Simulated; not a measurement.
## Molecular dynamics of CsTlO

Input:

```yaml
accuracy: low
crystal:
  lattice:
    - [-14.263466, 0.0, 0.0]
    - [0.0, -7.581027, 0.0]
    - [-1.857667, 0.0, 6.360866]
  atoms:
    - { symbol: Cs, position: [0.38124014, 0.20094811, 0.41853325] }
    - { symbol: Cs, position: [0.6204882, 0.29947676, 0.55671931] }
    - { symbol: Tl, position: [0.14308755, 0.24610212, 0.26426789] }
    - { symbol: Tl, position: [0.85529154, 0.25689445, 0.8186951] }
    - { symbol: O, position: [0.75332872, 0.28677352, 0.15399975] }
    - { symbol: O, position: [0.26554903, 0.22558213, 0.84924013] }
    - { symbol: Cs, position: [0.90073702, 0.07061106, 0.32150074] }
    - { symbol: Cs, position: [0.12743473, -0.04335633, 0.77547624] }
    - { symbol: Tl, position: [0.64729457, 0.02678684, 0.04505202] }
    - { symbol: Tl, position: [0.34553252, -0.05860476, 0.94246032] }
    - { symbol: O, position: [0.23053251, -0.03714101, 0.30203178] }
    - { symbol: O, position: [0.74617617, 0.08502014, 0.70041438] }
    - { symbol: Cs, position: [0.37409724, 0.70410132, 0.38984584] }
    - { symbol: Cs, position: [0.63439476, 0.80650074, 0.54104805] }
    - { symbol: Tl, position: [0.14442073, 0.74286487, 0.21866355] }
    - { symbol: Tl, position: [0.84612398, 0.76373646, 0.77843258] }
    - { symbol: O, position: [0.73399722, 0.78474981, 0.08211504] }
    - { symbol: O, position: [0.25255334, 0.74385161, 0.82342641] }
    - { symbol: Cs, position: [0.86575515, 0.55053567, 0.23902763] }
    - { symbol: Cs, position: [0.13480239, 0.47313664, 0.75487018] }
    - { symbol: Tl, position: [0.63284805, 0.51366222, 0.0195558] }
    - { symbol: Tl, position: [0.3621714, 0.45873054, 0.92536841] }
    - { symbol: O, position: [0.2586024, 0.49226817, 0.2507481] }
    - { symbol: O, position: [0.73244996, 0.54075809, 0.703143] }
basis:
  ecutwfc: 420.0
kpoints:
  mp_grid: { grid: [1, 1, 2] }
hamiltonian:
  xc: pbe
scf:
  occupations: { method: fermi_dirac, width: 0.05 }
  lower_state_search: "off"
md:
  timestep: 1
  n_steps: 400
  ensemble: nvt_nose_hoover
  temperature: 1120.0
  initial_velocities: maxwell_boltzmann
  seed: 800791
  nose_hoover: { tau: 200.0, chain_length: 5 }
```

Launched with:

```bash
$ dft run input.yaml --threads 2 --pin off --max-ram 5120MiB --backend cpu --events-out ev --progress --plain --runs-dir out
```

It goes on from the last frame of an earlier run, with new velocities.

Output, in part (step lines):

```
md step     0: t =     0.00 fs  T =  1120.0 K  F+E_penalty+E_count = -141458.29547993 eV  E_kin = 3.329738 eV  conserved = -141454.96574236 eV  (12 SCF iters)
md step     1: t =     1.00 fs  T =  1118.6 K  F+E_penalty+E_count = -141458.29119959 eV  E_kin = 3.325467 eV  conserved = -141454.96573250 eV  (9 SCF iters)
md step     2: t =     2.00 fs  T =  1116.0 K  F+E_penalty+E_count = -141458.28356444 eV  E_kin = 3.317847 eV  conserved = -141454.96571737 eV  (9 SCF iters)
md step     3: t =     3.00 fs  T =  1112.4 K  F+E_penalty+E_count = -141458.27277041 eV  E_kin = 3.307073 eV  conserved = -141454.96569868 eV  (10 SCF iters)
md step     4: t =     4.00 fs  T =  1107.8 K  F+E_penalty+E_count = -141458.25907855 eV  E_kin = 3.293405 eV  conserved = -141454.96567717 eV  (10 SCF iters)
md step     5: t =     5.00 fs  T =  1102.3 K  F+E_penalty+E_count = -141458.24280309 eV  E_kin = 3.277157 eV  conserved = -141454.96565301 eV  (3 SCF iters)
md step     6: t =     6.00 fs  T =  1096.1 K  F+E_penalty+E_count = -141458.22429739 eV  E_kin = 3.258683 eV  conserved = -141454.96562766 eV  (4 SCF iters)
md step     7: t =     7.00 fs  T =  1089.3 K  F+E_penalty+E_count = -141458.20393840 eV  E_kin = 3.238358 eV  conserved = -141454.96560310 eV  (3 SCF iters)
[... lines left out ...]
md step   400: t =   400.00 fs  T =   887.5 K  F+E_penalty+E_count = -141455.97794371 eV  E_kin = 2.638429 eV  conserved = -141454.96472817 eV  (10 SCF iters)
```

The steps, from the saved trajectory:

```csv
time (fs),T (K),potential energy less start (eV),conserved less start (meV/atom)
0,1120,0.000,0.00
13,1042,0.232,0.01
26,950,0.507,0.01
39,899,0.664,0.01
52,917,0.621,0.01
65,885,0.729,0.01
78,876,0.774,0.01
91,855,0.862,0.01
104,866,0.858,0.00
117,788,1.123,0.02
130,816,1.079,0.01
143,903,0.872,0.01
156,912,0.903,0.02
169,1010,0.680,0.01
182,1081,0.550,0.00
195,1030,0.787,0.01
208,983,1.010,0.01
221,887,1.375,0.02
234,951,1.267,0.01
247,1036,1.108,-0.01
260,904,1.591,0.03
273,938,1.574,0.00
286,804,2.050,0.02
299,795,2.146,0.02
312,906,1.890,0.02
325,999,1.689,0.01
338,1027,1.677,0.02
351,1078,1.589,0.02
364,1128,1.497,0.03
377,1140,1.507,0.01
390,964,2.067,0.03
```

The run went to its last step. The conserved energy stayed within 0.043 meV per atom of its start (net change 0.042 meV per atom), so the integration is sound. The mean temperature of the second half is 14 % below the set value. A run of 0.4 ps of so small a system gives no equilibrium averages. Limits of this set-up: coarse k mesh, low accuracy level.

Mean squared displacements from the first frame to the last, about the centre of mass: Cs 0.55 Å², Tl 0.25 Å², O 0.46 Å².

Last frame:

```xyz
24
Lattice="-14.2635 0.0000 0.0000 0.0000 -7.5810 0.0000 -1.8577 0.0000 6.3609" Properties=species:S:1:pos:R:3
Cs -6.503 -2.037 2.960
Cs -9.938 -1.885 3.777
Tl -2.380 -1.423 1.274
Tl -13.494 -2.243 4.651
O -10.894 -2.270 1.122
O -5.209 -1.647 5.311
Cs -12.639 -0.155 1.105
Cs -3.629 0.277 4.741
Tl -9.217 -0.181 0.347
Tl -7.013 -0.060 6.056
O -4.137 -0.075 1.769
O -12.306 -0.381 3.739
Cs -6.164 -5.900 2.919
Cs -10.072 -5.757 4.278
Tl -2.312 -5.560 1.819
Tl -13.692 -5.891 4.474
O -10.704 -5.745 0.081
O -5.037 -5.477 5.950
Cs -13.172 -3.685 1.359
Cs -3.051 -3.255 4.770
Tl -9.231 -3.810 0.468
Tl -6.667 -3.726 6.166
O -4.210 -3.728 2.384
O -12.413 -4.357 3.626
```

Run time: 23 min on 2 threads of Intel(R) Xeon(R) Platinum 8488C (Sapphire Rapids), on a shared host, peak memory 1.5 GiB.
